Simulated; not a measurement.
# TaAl6Cl3: one candidate of a structure search, part 4 of 4

Where does this trial cell of TaAl6Cl3 go when cell and atoms are let free?

DFT PBE, scalar-relativistic, plane waves, PAW.

### 6 Changing settings: xc r2scan, hubbard.sites [{species: Ta, l: d, u_eff: 8.0}], hubbard.double_counting amf

The input, input.yaml:

```yaml
crystal:
  lattice:
    - [0.0, 5.2794563698, 5.2794563698]
    - [5.2794563698, 0.0, 5.2794563698]
    - [5.2794563698, 5.2794563698, 0.0]
  atoms:
    - { symbol: Ta, position: [0.0, 0.0, 0.0] }
    - { symbol: Al, position: [0.2322223154, 0.2322223154, 0.7677776846] }
    - { symbol: Al, position: [0.2322223154, 0.7677776846, 0.7677776846] }
    - { symbol: Al, position: [0.7677776846, 0.7677776846, 0.2322223154] }
    - { symbol: Al, position: [0.2322223154, 0.7677776846, 0.2322223154] }
    - { symbol: Al, position: [0.7677776846, 0.2322223154, 0.7677776846] }
    - { symbol: Al, position: [0.7677776846, 0.2322223154, 0.2322223154] }
    - { symbol: Cl, position: [0.25, 0.25, 0.25] }
    - { symbol: Cl, position: [0.75, 0.75, 0.75] }
    - { symbol: Cl, position: [0.5, 0.5, 0.5] }
basis:
  ecutwfc: 420
kpoints:
  mp_grid: { grid: [6, 6, 6] }
hamiltonian:
  xc: r2scan
  hubbard: { sites: [{ species: Ta, l: d, u_eff: 8.0 }], double_counting: amf }
scf:
  occupations: { method: gaussian, width: 0.01 }
output:
  forces: true
  eigenvalues: true
  stress: true
relax:
  adjacent_minimum: "off"
  f_tol: 0.01
  max_steps: 80
  cell: { stress_tol: 0.05 }
```

Started as:

```sh
$ dft run input.yaml --threads 1 --pin off --max-ram 2048MiB --backend cpu --events-out ev --progress --plain --runs-dir out
```

Output:

```text
Warning: basis.ecutwfc = 420 eV is below the records' recommended 500 eV, and the density's cutoff is lower with it unless basis.ecutrho_ratio is high enough to keep the records' density cutoff: compare with a run at a higher cutoff
Warning: RAYON_NUM_THREADS=1 ignored (pool sized by the plan → 1); use --threads N
Ta: projections on atomic orbitals take those of the free atom [Kr 4d10 4f14] 5s2 5p6 5d3 6s2, of charge +0.00 (hamiltonian.pseudopotentials.projection_atoms); the dataset's partial waves leave at most 6.0e-5 of an orbital's norm unspanned inside its sphere
Al: projections on atomic orbitals take those of the free atom [Ne] 3s2 3p1, of charge +0.00 (hamiltonian.pseudopotentials.projection_atoms); the dataset's partial waves leave at most 3.3e-8 of an orbital's norm unspanned inside its sphere
Cl: projections on atomic orbitals take those of the free atom [Ne] 3s2 3p5, of charge +0.00 (hamiltonian.pseudopotentials.projection_atoms); the dataset's partial waves leave at most 2.1e-7 of an orbital's norm unspanned inside its sphere
Engine: dft, aarch64-unknown-linux-gnu
Pseudopotentials: kind: paw
Pseudopotential: Ta, paw, valence charge 13, recommended cutoff 500 eV (meta_gga), Ta.paw
Pseudopotential: Al, paw, valence charge 3, recommended cutoff 500 eV (meta_gga), Al.paw
Pseudopotential: Cl, paw, valence charge 7, recommended cutoff 500 eV (meta_gga), Cl.paw
Functional definition: r2SCAN
  parameter k0 = 0.174
  parameter k1 = 0.065
  parameter a1 = 4.9479
  exchange = r2scan_x(k0 = k0, k1 = k1, a1 = a1)
  correlation = r2scan_c
Crystal: 10 atoms, lattice volume = 294.305 Å³
Basis set: ecut = 420 eV, 5769 PW (Γ), exchange–correlation on 200×200×200 points (64 copies of the dense FFT grid, shifted against one another)
Bands: 36, of which v1, the nominal top of the filled ones, is band 26 counted from 1 (25 counted from 0)
Symmetry: 48 space group operations
Space group: Fm-3m (ITA 225), of the structure as read, at distance tolerance 6.7e-5 Å
k-points: 16 of 216
Non-local potential: Ta, projectors of the file, l = 0: 3, l = 1: 2, l = 2: 2, l = 3: 1
Non-local potential: Al, projectors of the file, l = 0: 2, l = 1: 2, l = 2: 1
Non-local potential: Cl, projectors of the file, l = 0: 2, l = 1: 2, l = 2: 2
PAW form: soft (Blöchl's): semilocal exchange-correlation on the pseudo side does not see the compensation charge
PAW frozen core: Ta, regenerated for the run's functional (the file was generated under x = pbe(κ = 0.804, μ = 0.2195149727645171), c = pbe(β = 0.06672455060314922))
PAW frozen core: Al, regenerated for the run's functional (the file was generated under x = pbe(κ = 0.804, μ = 0.2195149727645171), c = pbe(β = 0.06672455060314922))
PAW frozen core: Cl, regenerated for the run's functional (the file was generated under x = pbe(κ = 0.804, μ = 0.2195149727645171), c = pbe(β = 0.06672455060314922))
PAW one-centre angular grid: Ta, 590 points (default); XC on 160 Gauss nodes
PAW one-centre angular grid: Al, 302 points (default); XC on 160 Gauss nodes
PAW one-centre angular grid: Cl, 302 points (default); XC on 160 Gauss nodes
Initial wavefunctions: pseudopotential atomic-orbital guess
Functional: x = r2scan, c = r2scan; τ floored in thin density (d = 2e-4 eV/Å³)
SCF iter   1: F=—  HF=-16462.087174 eV  |F-HF|=—  |Δ(HF+E_count)|=         —  Δρ=1.15e-1  dr2=1.76e2  dr2_τ=5.13e0  ethr=3.10e-3  ⟨swp⟩=6.1  Hψ=2617  notcnv=0  defer=2
preconditioner: auto → Resta (q_TF=auto, 2.044 Å⁻¹)  ε∞=5.0  [insulator: Δε(μ)=0.070 eV  Ē_g=7.201 eV  σ=0.010 eV  W_gap=0.63  n_scr=50 (ndim 8)  ℏωp=14.4 eV  f_vac=0.000  D(μ)=11.93/eV (n_scr^D=112)  ε∞_Penn≈5.0]
SCF iter   2: F=—  HF=-16434.584781 eV  |F-HF|=—  |Δ(HF+E_count)|=    2.75e1  Δρ=4.92e-2  dr2=1.64e1  dr2_τ=8.04e0  ethr=3.10e-3  ⟨swp⟩=6.0  Hψ=2054  notcnv=0  defer=55
SCF iter   3: F=—  HF=-16432.043419 eV  |F-HF|=—  |Δ(HF+E_count)|=    2.54e0  Δρ=1.82e-2  dr2=3.30e0  dr2_τ=7.26e-3  ethr=3.10e-3  ⟨swp⟩=4.9  Hψ=1557  notcnv=0  defer=50
SCF iter   4: F=—  HF=-16431.581637 eV  |F-HF|=—  |Δ(HF+E_count)|=   4.62e-1  Δρ=1.61e-2  dr2=1.59e0  dr2_τ=2.21e-1  ethr=3.10e-3  ⟨swp⟩=3.9  Hψ=1390  notcnv=0  defer=47
SCF iter   5: F=—  HF=-16431.210976 eV  |F-HF|=—  |Δ(HF+E_count)|=   3.71e-1  Δρ=6.80e-3  dr2=3.12e-1  dr2_τ=4.54e-3  ethr=3.06e-3  ⟨swp⟩=2.2  Hψ=883  notcnv=0  defer=47
SCF iter   6: F=—  HF=-16431.170880 eV  |F-HF|=—  |Δ(HF+E_count)|=   4.01e-2  Δρ=1.82e-3  dr2=3.11e-2  dr2_τ=1.88e-3  ethr=6.00e-4  ⟨swp⟩=3.1  Hψ=1469  notcnv=0  defer=47
SCF iter   7: F=—  HF=-16431.187703 eV  |F-HF|=—  |Δ(HF+E_count)|=   1.68e-2  Δρ=1.68e-3  dr2=2.36e-2  dr2_τ=3.07e-4  ethr=5.98e-5  ⟨swp⟩=3.6  Hψ=1098  notcnv=0  defer=46
SCF iter   8: F=—  HF=-16431.210891 eV  |F-HF|=—  |Δ(HF+E_count)|=   2.32e-2  Δρ=1.02e-3  dr2=5.76e-3  dr2_τ=3.00e-4  ethr=4.53e-5  ⟨swp⟩=4.6  Hψ=1386  notcnv=0  defer=46
SCF iter   9: F=—  HF=-16431.235237 eV  |F-HF|=—  |Δ(HF+E_count)|=   2.43e-2  Δρ=6.14e-4  dr2=1.28e-3  dr2_τ=1.47e-4  ethr=1.11e-5  ⟨swp⟩=6.4  Hψ=1709  notcnv=0  defer=46
SCF iter  10: F=—  HF=-16431.236892 eV  |F-HF|=—  |Δ(HF+E_count)|=   1.66e-3  Δρ=5.00e-4  dr2=1.19e-3  dr2_τ=8.56e-5  ethr=2.46e-6  ⟨swp⟩=5.8  Hψ=1788  notcnv=0  defer=46
SCF iter  11: F=—  HF=-16431.239519 eV  |F-HF|=—  |Δ(HF+E_count)|=   2.63e-3  Δρ=1.28e-4  dr2=7.54e-5  dr2_τ=2.42e-6  ethr=2.29e-6  ⟨swp⟩=4.8  Hψ=1471  notcnv=0  defer=45
SCF iter  12: F=—  HF=-16431.239692 eV  |F-HF|=—  |Δ(HF+E_count)|=   1.73e-4  Δρ=2.36e-5  dr2=6.41e-6  dr2_τ=1.11e-7  ethr=1.45e-7  ⟨swp⟩=3.8  Hψ=1390  notcnv=0  defer=45
SCF iter  13: F=—  HF=-16431.239688 eV  |F-HF|=—  |Δ(HF+E_count)|=   4.29e-6  Δρ=1.44e-5  dr2=5.43e-7  dr2_τ=2.40e-8  ethr=1.23e-8  ⟨swp⟩=3.2  Hψ=1122  notcnv=0  defer=45
SCF iter  14: F=-16431.239692 eV  HF=-16431.239691 eV  |F-HF|=2.71e-8  |Δ(HF+E_count)|=   3.79e-6  Δρ=3.57e-6  dr2=3.24e-8  dr2_τ=8.46e-10  ethr=1.92e-10  ⟨swp⟩=12.6  Hψ=4011  notcnv=0
SCF 1 converged in 14 iterations: F = -16431.239692 eV  dr2 = 3.24e-8
relax step   1: F+E_penalty+E_count = -16431.23969152 eV  Δ(F+E_penalty+E_count) = +0.000e0 eV  max|allowed force component| = 2.417e-1 eV/Å  Δτ_max = 0.0000 Å  P = +1.199 GPa  Ω = 294.305 Å³  (14 SCF iters, dr2 threshold 1.00e-7 eV, accepted)
Crystal: 10 atoms, lattice volume = 301.335 Å³
Basis set: ecut = 420 eV, 5961 PW (Γ), exchange–correlation on 200×200×200 points (64 copies of the dense FFT grid, shifted against one another)
Initial density: handed on by an earlier stage of this run
Initial wavefunctions: those handed on with the density
iter 1 solved again at ethr=1.19e-3 eV; its pass at ethr=3.10e-3 eV (dr2=6.18e-1 eV) is discarded
SCF iter   1: F=—  HF=-16431.342481 eV  |F-HF|=—  |Δ(HF+E_count)|=         —  Δρ=6.11e-3  dr2=6.10e-1  dr2_τ=3.13e-2  ethr=1.19e-3  ⟨swp⟩=1.1  Hψ=2812  notcnv=0
preconditioner: auto → Resta (q_TF=auto, 2.036 Å⁻¹)  ε∞=7.3  [insulator: Δε(μ)=0.071 eV  Ē_g=5.267 eV  σ=0.010 eV  W_gap=1.00  n_scr=50 (ndim 8)  ℏωp=13.2 eV  f_vac=0.000  D(μ)=0.00/eV (n_scr^D=0)  ε∞_Penn≈7.3]
SCF iter   2: F=—  HF=-16431.290672 eV  |F-HF|=—  |Δ(HF+E_count)|=   5.18e-2  Δρ=2.94e-3  dr2=6.72e-2  dr2_τ=2.20e-2  ethr=1.17e-3  ⟨swp⟩=3.1  Hψ=960  notcnv=0
SCF iter   3: F=—  HF=-16431.286382 eV  |F-HF|=—  |Δ(HF+E_count)|=   4.29e-3  Δρ=9.04e-4  dr2=3.64e-3  dr2_τ=4.45e-5  ethr=1.29e-4  ⟨swp⟩=3.1  Hψ=1076  notcnv=0  defer=28
SCF iter   4: F=—  HF=-16431.290863 eV  |F-HF|=—  |Δ(HF+E_count)|=   4.48e-3  Δρ=4.46e-4  dr2=8.20e-4  dr2_τ=5.32e-5  ethr=7.01e-6  ⟨swp⟩=3.8  Hψ=1367  notcnv=0  defer=31
SCF iter   5: F=—  HF=-16431.292658 eV  |F-HF|=—  |Δ(HF+E_count)|=   1.79e-3  Δρ=2.19e-4  dr2=1.55e-4  dr2_τ=2.53e-5  ethr=1.58e-6  ⟨swp⟩=3.1  Hψ=1374  notcnv=0  defer=31
SCF iter   6: F=—  HF=-16431.292895 eV  |F-HF|=—  |Δ(HF+E_count)|=   2.37e-4  Δρ=7.08e-5  dr2=2.80e-5  dr2_τ=1.88e-6  ethr=2.98e-7  ⟨swp⟩=3.0  Hψ=1251  notcnv=0  defer=31
SCF iter   7: F=—  HF=-16431.292898 eV  |F-HF|=—  |Δ(HF+E_count)|=   3.44e-6  Δρ=1.95e-5  dr2=3.04e-6  dr2_τ=1.48e-7  ethr=5.38e-8  ⟨swp⟩=2.6  Hψ=924  notcnv=0  defer=31
SCF iter   8: F=-16431.292899 eV  HF=-16431.292899 eV  |F-HF|=3.15e-8  |Δ(HF+E_count)|=   4.58e-7  Δρ=4.30e-6  dr2=7.41e-8  dr2_τ=4.54e-9  ethr=1.92e-9  ⟨swp⟩=10.9  Hψ=3039  notcnv=0
SCF 2 converged in 8 iterations: F = -16431.292899 eV  dr2 = 7.41e-8
relax step   2: F+E_penalty+E_count = -16431.29289880 eV  Δ(F+E_penalty+E_count) = -5.321e-2 eV  max|allowed force component| = 7.329e-2 eV/Å  Δτ_max = 0.0148 Å  P = +0.598 GPa  Ω = 301.335 Å³  energy of the carried Pulay correction = -7.630e-4 eV  (8 SCF iters, dr2 threshold 1.00e-6 eV, accepted)
Crystal: 10 atoms, lattice volume = 313.465 Å³
Basis set: ecut = 420 eV, 6183 PW (Γ), exchange–correlation on 200×200×200 points (64 copies of the dense FFT grid, shifted against one another)
iter 1 solved again at ethr=1.55e-3 eV; its pass at ethr=3.10e-3 eV (dr2=8.07e-1 eV) is discarded
SCF iter   1: F=—  HF=-16431.353008 eV  |F-HF|=—  |Δ(HF+E_count)|=         —  Δρ=6.60e-3  dr2=8.11e-1  dr2_τ=5.06e-2  ethr=1.55e-3  ⟨swp⟩=1.0  Hψ=2851  notcnv=0
preconditioner: auto → Resta (q_TF=auto, 2.022 Å⁻¹)  ε∞=7.2  [insulator: Δε(μ)=0.029 eV  Ē_g=5.207 eV  σ=0.010 eV  W_gap=0.96  n_scr=58 (ndim 8)  ℏωp=12.9 eV  f_vac=0.000  D(μ)=3.25/eV (n_scr^D=14)  ε∞_Penn≈7.2]
SCF iter   2: F=—  HF=-16431.309002 eV  |F-HF|=—  |Δ(HF+E_count)|=   4.40e-2  Δρ=3.25e-3  dr2=8.25e-2  dr2_τ=2.48e-2  ethr=1.55e-3  ⟨swp⟩=3.1  Hψ=967  notcnv=0
SCF iter   3: F=—  HF=-16431.302772 eV  |F-HF|=—  |Δ(HF+E_count)|=   6.23e-3  Δρ=1.04e-3  dr2=8.37e-3  dr2_τ=1.15e-4  ethr=1.59e-4  ⟨swp⟩=3.2  Hψ=1055  notcnv=0  defer=24
SCF iter   4: F=—  HF=-16431.302503 eV  |F-HF|=—  |Δ(HF+E_count)|=   2.69e-4  Δρ=2.92e-4  dr2=1.11e-3  dr2_τ=6.60e-5  ethr=1.61e-5  ⟨swp⟩=3.8  Hψ=1227  notcnv=0  defer=29
SCF iter   5: F=—  HF=-16431.302657 eV  |F-HF|=—  |Δ(HF+E_count)|=   1.54e-4  Δρ=1.00e-4  dr2=4.00e-5  dr2_τ=2.89e-6  ethr=2.13e-6  ⟨swp⟩=3.0  Hψ=938  notcnv=0  defer=29
SCF iter   6: F=—  HF=-16431.302679 eV  |F-HF|=—  |Δ(HF+E_count)|=   2.18e-5  Δρ=4.26e-5  dr2=6.20e-6  dr2_τ=2.69e-7  ethr=7.69e-8  ⟨swp⟩=3.0  Hψ=990  notcnv=0  defer=29
SCF iter   7: F=—  HF=-16431.302692 eV  |F-HF|=—  |Δ(HF+E_count)|=   1.32e-5  Δρ=2.46e-5  dr2=2.97e-6  dr2_τ=1.70e-7  ethr=1.19e-8  ⟨swp⟩=3.2  Hψ=1056  notcnv=0  defer=29
SCF iter   8: F=—  HF=-16431.302694 eV  |F-HF|=—  |Δ(HF+E_count)|=   2.10e-6  Δρ=1.37e-5  dr2=1.81e-6  dr2_τ=7.75e-8  ethr=5.72e-9  ⟨swp⟩=3.0  Hψ=1090  notcnv=0  defer=29
SCF iter   9: F=-16431.302694 eV  HF=-16431.302694 eV  |F-HF|=1.54e-7  |Δ(HF+E_count)|=   4.16e-8  Δρ=4.21e-6  dr2=2.01e-7  dr2_τ=9.18e-9  ethr=1.72e-9  ⟨swp⟩=8.9  Hψ=2984  notcnv=0
SCF 3 converged in 9 iterations: F = -16431.302694 eV  dr2 = 2.01e-7
relax step   3: F+E_penalty+E_count = -16431.30269387 eV  Δ(F+E_penalty+E_count) = -9.795e-3 eV  max|allowed force component| = 8.025e-2 eV/Å  Δτ_max = 0.0105 Å  P = -0.128 GPa  Ω = 313.465 Å³  energy of the carried Pulay correction = -2.038e-3 eV  (9 SCF iters, dr2 threshold 8.93e-7 eV, accepted)
[... 13 lines left out ...]
relax step   4: F+E_penalty+E_count = -16431.30698547 eV  Δ(F+E_penalty+E_count) = -4.292e-3 eV  max|allowed force component| = 3.195e-2 eV/Å  Δτ_max = 0.0159 Å  P = -0.029 GPa  Ω = 310.267 Å³  energy of the carried Pulay correction = -1.707e-3 eV  (8 SCF iters, dr2 threshold 4.02e-7 eV, accepted)
[... 11 lines left out ...]
relax step   5: F+E_penalty+E_count = -16431.30742172 eV  Δ(F+E_penalty+E_count) = -4.362e-4 eV  max|allowed force component| = 4.066e-3 eV/Å  Δτ_max = 0.0037 Å  P = -0.019 GPa  Ω = 310.172 Å³  energy of the carried Pulay correction = -1.697e-3 eV  (7 SCF iters, dr2 threshold 6.38e-8 eV, accepted)
Basis set: ecut = 420 eV, 5985 PW (Γ), exchange–correlation on 216×216×216 points (64 copies of the dense FFT grid, shifted against one another)
Initial wavefunctions: pseudopotential atomic-orbital guess (no wavefunctions were taken with the density)
iter 1 solved again at ethr=6.69e-7 eV; its pass at ethr=3.10e-3 eV (dr2=3.48e-4 eV) is discarded
SCF iter   1: F=—  HF=-16431.309055 eV  |F-HF|=—  |Δ(HF+E_count)|=         —  Δρ=1.17e-4  dr2=1.89e-6  dr2_τ=7.37e-6  ethr=6.69e-7  ⟨swp⟩=3.5  Hψ=4241  notcnv=0
preconditioner: auto → Resta (q_TF=auto, 2.026 Å⁻¹)  ε∞=7.2  [insulator: Δε(μ)=0.017 eV  Ē_g=5.222 eV  σ=0.010 eV  W_gap=0.77  n_scr=58 (ndim 8)  ℏωp=13.0 eV  f_vac=0.000  D(μ)=12.34/eV (n_scr^D=112)  ε∞_Penn≈7.2]
SCF iter   2: F=—  HF=-16431.309411 eV  |F-HF|=—  |Δ(HF+E_count)|=   3.56e-4  Δρ=5.94e-5  dr2=5.23e-7  dr2_τ=2.50e-6  ethr=3.63e-9  ⟨swp⟩=2.1  Hψ=945  notcnv=0
SCF iter   3: F=—  HF=-16431.309498 eV  |F-HF|=—  |Δ(HF+E_count)|=   8.64e-5  Δρ=4.72e-6  dr2=1.72e-7  dr2_τ=1.55e-8  ethr=1.01e-9  ⟨swp⟩=2.0  Hψ=977  notcnv=0
SCF iter   4: F=—  HF=-16431.309498 eV  |F-HF|=—  |Δ(HF+E_count)|=   1.20e-7  Δρ=1.36e-6  dr2=3.22e-9  dr2_τ=9.85e-10  ethr=3.31e-10  ⟨swp⟩=2.3  Hψ=703  notcnv=0
SCF iter   5: F=—  HF=-16431.309498 eV  |F-HF|=—  |Δ(HF+E_count)|=   9.78e-9  Δρ=5.04e-7  dr2=6.71e-10  dr2_τ=1.21e-10  ethr=6.19e-12  ⟨swp⟩=2.0  Hψ=929  notcnv=0
SCF iter   6: F=—  HF=-16431.309498 eV  |F-HF|=—  |Δ(HF+E_count)|=   1.44e-9  Δρ=2.48e-7  dr2=3.43e-10  dr2_τ=9.23e-12  ethr=1.29e-12  ⟨swp⟩=2.3  Hψ=882  notcnv=0
SCF iter   7: F=—  HF=-16431.309498 eV  |F-HF|=—  |Δ(HF+E_count)|=  2.29e-10  Δρ=1.26e-7  dr2=1.07e-10  dr2_τ=4.51e-12  ethr=1.00e-12  ⟨swp⟩=2.1  Hψ=839  notcnv=0
SCF iter   8: F=-16431.309498 eV  HF=-16431.309498 eV  |F-HF|=0.00e0  |Δ(HF+E_count)|=  4.00e-11  Δρ=2.41e-8  dr2=2.37e-12  dr2_τ=3.15e-13  ethr=1.00e-12  ⟨swp⟩=4.6  Hψ=1789  notcnv=0
SCF 6 converged in 8 iterations: F = -16431.309498 eV  dr2 = 2.37e-12
relax step   6: F+E_penalty+E_count = -16431.30949781 eV  Δ(F+E_penalty+E_count) = -2.076e-3 eV  max|allowed force component| = 4.409e-3 eV/Å  Δτ_max = 0.0000 Å  P = -0.011 GPa  Ω = 310.172 Å³  stress off target by 1.12e-2 GPa  SCF on the basis re-selected at this cell (its energy is not comparable with the rows above)  (8 SCF iters)
basis re-selected at this cell: Δ(F+E_penalty+E_count) = -2.076e-3 eV, ΔP = +0.007 GPa vs the last step (what re-selecting the basis moved, of the pressure what is left beyond the Pulay correction that the steps carried, after the strain that the cell walked since its last selection, with what the two solves' SCF thresholds leave and, on support functions, any second-order correction that the steps lacked; it is no measure of the basis error at this ecutwfc). The dense FFT grid was sized anew with the basis: this SCF ran on 54×54×54 points, the steps before it on 50×50×50, so part of this shift can come from that change (see relax.cell in the input reference). This SCF's stress stands 1.12e-2 GPa from its target on what of the cell is left free (relax.cell.stress_tol is 5.00e-2 GPa) and its largest allowed force component is 4.41e-3 eV/Å (relax.f_tol is 1.00e-2 eV/Å): within both
SCF converged after 8 iterations
Free energy (F): -16431.309498 eV
Harris-Foulkes:  -16431.309498 eV  (|F-HF|=0.00e0)
Internal energy: -16431.308883 eV  (E = F + TS)
E sigma→0 (E₀):  -16431.309190 eV
Entropy (-TS):   -0.000615 eV (-0.061 meV/atom)
Fermi energy:    3.447071 eV
--- Per-component energies (eV) ---
  E_band       = -406.356833
  E_kinetic    = 954.749530
  E_local      = -2560.597035  (includes V_loc(G=0)·N_el)
  E_nonlocal   = 170.103190
  E_hartree    = 952.538052
  E_xc         = -717.106193
  E_vxc        = -785.877164  (∫ρ·V_xc dr)
  E_hubbard    = -1.832275  (on-site DFT+U / exact-exchange correction)
  E_vhub       = -3.664553  (the Hubbard potential's part of the band-sum identity)
  E_paw        = -13259.933338  (= ΣΔE_a)
  E_vpaw       = -126.090877  (= ΣTr[D̂ρ^β])
  E_aug_tail   = 0.000418  (compensation charges beyond the density's cutoff)
  E_vtau       = 39.943501  (kinetic-family band-sum trace: ∫τ·v_τ [+ j·A + Jᵃ·Aᵃ] dr)
  E_ewald      = -1967.705082
  E_core_change = -1.526149  (= ΣΔE_core)
  E_smearing   = -0.000615  (= −TS)
  E_closure    = 0.000000  (closes the sum)
  Σ components = -16431.309498   (vs F -16431.309498, Δ=0.00e0)
DFT+U double counting: amf (around mean field; hamiltonian.hubbard.double_counting)
--- Forces (eV/Å), atoms counted from 1 ---
  atom   1  Ta    -0.00000000    -0.00000000     0.00000000
  atom   2  Al     0.00000000     0.00000000    -0.00440865
  atom   3  Al     0.00440865     0.00000000    -0.00000000
  atom   4  Al    -0.00000000    -0.00000000     0.00440865
  atom   5  Al     0.00000000    -0.00440865     0.00000000
  atom   6  Al    -0.00000000     0.00440865    -0.00000000
  atom   7  Al    -0.00440865    -0.00000000    -0.00000000
  atom   8  Cl     0.00000000     0.00000000     0.00000000
  atom   9  Cl    -0.00000000    -0.00000000    -0.00000000
  atom  10  Cl     0.00000000    -0.00000000     0.00000000
  max |Σ_I F_I| component: 5.35e-18 eV/Å
--- Stress (GPa, compression-positive) ---
       -0.011158       0.000000       0.000000
        0.000000      -0.011158       0.000000
        0.000000       0.000000      -0.011158
  P = ⅓ Tr σ = -0.0112 GPa (-0.112 kbar)
--- Band table (eV; the first three rows and the last of 16) ---
  k-point 0: bands = ["-65.0808", "-31.1771", "-31.1771", "-31.1771", "-15.2339", "-11.6249", "-11.5991", "-3.7834", "-3.7834", "-3.7834", "-3.5412", "-0.2770", "-0.2770", "-0.2770", "-0.2551", "-0.2551", "-0.2551", "0.0294", "0.0294", "0.6214", "0.6214", "0.6214", "1.6886", "1.7234", "1.7234", "1.7234", "4.4723", "4.4723", "4.5964", "4.5964", "4.5964", "5.1873", "5.1873", "5.1873", "6.2391", "6.2391"]
  k-point 1: bands = ["-65.0808", "-31.1771", "-31.1771", "-31.1771", "-15.2337", "-11.6231", "-11.6007", "-3.9507", "-3.7810", "-3.7810", "-3.3145", "-0.7081", "-0.5863", "-0.5863", "-0.1747", "-0.1747", "0.0802", "0.3456", "0.3456", "0.4866", "0.6383", "0.6383", "1.6382", "1.6998", "1.6998", "2.2258", "4.2549", "4.3669", "4.3669", "4.7213", "4.7213", "5.0418", "5.0418", "5.1660", "6.2323", "6.2323"]
  k-point 2: bands = ["-65.0808", "-31.1771", "-31.1771", "-31.1771", "-15.2335", "-11.6181", "-11.6052", "-4.1215", "-3.7763", "-3.7763", "-2.9629", "-1.3021", "-0.8563", "-0.8563", "-0.0793", "-0.0793", "0.5155", "0.5349", "0.6383", "0.6383", "0.7373", "0.7373", "1.3888", "1.6488", "1.6488", "2.9955", "3.7583", "4.2674", "4.2674", "4.6818", "4.6818", "4.9752", "4.9752", "5.1424", "6.2780", "6.2780"]
  k-point 15: bands = ["-65.0808", "-31.1771", "-31.1771", "-31.1771", "-15.2321", "-11.6135", "-11.6093", "-3.9778", "-3.8386", "-3.8367", "-3.1897", "-1.4415", "-0.6704", "-0.4723", "-0.2844", "0.2630", "0.3584", "0.4793", "0.5432", "0.7303", "0.8055", "1.1972", "1.3070", "1.4452", "1.4988", "3.2774", "3.7185", "4.3209", "4.3410", "4.4837", "4.8034", "5.0640", "5.1877", "5.1969", "5.6688", "5.7660"]
Occupation matrices written to <dir>
--- Relaxed structure (5 steps of the walk, 5 accepted, 1 SCFs on fresh bases) ---
  F+E_penalty+E_count = -16431.30949781 eV   max|allowed force component| = 4.409e-3 eV/Å   (the final SCF, on the basis selected at the relaxed cell)
  cell:  # Å, volume = 310.1717 Å³
    - [1.746160113822789e-33, 5.372676886410799, 5.372676886410799]
    - [5.372676886410799, 9.539889876718038e-34, 5.372676886410799]
    - [5.372676886410799, 5.372676886410799, 8.893016501163084e-34]
  atoms:
    - { symbol: Ta, position: [-1.642899717762531e-19, -2.2870418089598426e-34, 6.571598871050078e-20] }
    - { symbol: Al, position: [0.23378417524852996, 0.23378417524852996, 0.7662158247514701] }
    - { symbol: Al, position: [0.2337841752485299, 0.7662158247514701, 0.7662158247514701] }
    - { symbol: Al, position: [0.7662158247514701, 0.7662158247514701, 0.2337841752485299] }
    - { symbol: Al, position: [0.23378417524852996, 0.7662158247514701, 0.2337841752485299] }
    - { symbol: Al, position: [0.7662158247514701, 0.2337841752485299, 0.7662158247514701] }
    - { symbol: Al, position: [0.7662158247514701, 0.23378417524852996, 0.2337841752485299] }
    - { symbol: Cl, position: [0.25, 0.25, 0.25] }
    - { symbol: Cl, position: [0.7499999999999999, 0.7499999999999999, 0.7499999999999999] }
    - { symbol: Cl, position: [0.5, 0.5, 0.5] }
```

Run time: 4.5 min. Hardware: 1 thread of Arm Neoverse N1, shared host; peak memory 1.4 GiB.

```tsv
run	ending	energy change	pressure (GPa)	gap (eV)	force (eV/Å)	cycles	time
step 5	converged	-	0.0	0.10	0.00	-	58 s
variant	converged	not comparable	0.0	0.02	0.00	-	4.5 min
```

After a change of functional the difference of the totals has no physical meaning; the gap on the mesh goes from 0.10 to 0.02 eV and the final volume goes from 294.45 to 310.17 Å³. The Hubbard U changed too. The cutoff is under what these potentials recommend, as the log warns, so basis error is mixed in. Cost: 4.5 min against 58 s.

### 7 Results

What follows sums up all 4 parts. Changes of volume or cell count from the first structure of part 1.

| quantity | value |
| --- | --- |
| symmetry at the end (tolerance 0.02 Å) | space group Fm-3m (No. 225) |
| conventional cell | a = 10.561 Å, b = 10.561 Å, c = 10.561 Å, α = 90.00°, β = 90.00°, γ = 90.00° |
| volume | 29.45 Å³/atom |
| energy over the elements (uncorrected; H, N, O, F and Cl as molecules) | +0.57 eV/atom |
| gap on the mesh | 0.10 eV |

What this shows: The space group Fm-3m (No. 225) is kept, and the volume per atom grows by 55.0 % from the first guess. The formation energy is positive, so the separate elements lie lower. No finished test with a distortion of lower symmetry is shown, so the end may be a saddle point. These runs have no spin-orbit coupling; with Ta it would split and shift bands. Other magnetic orders were not searched.
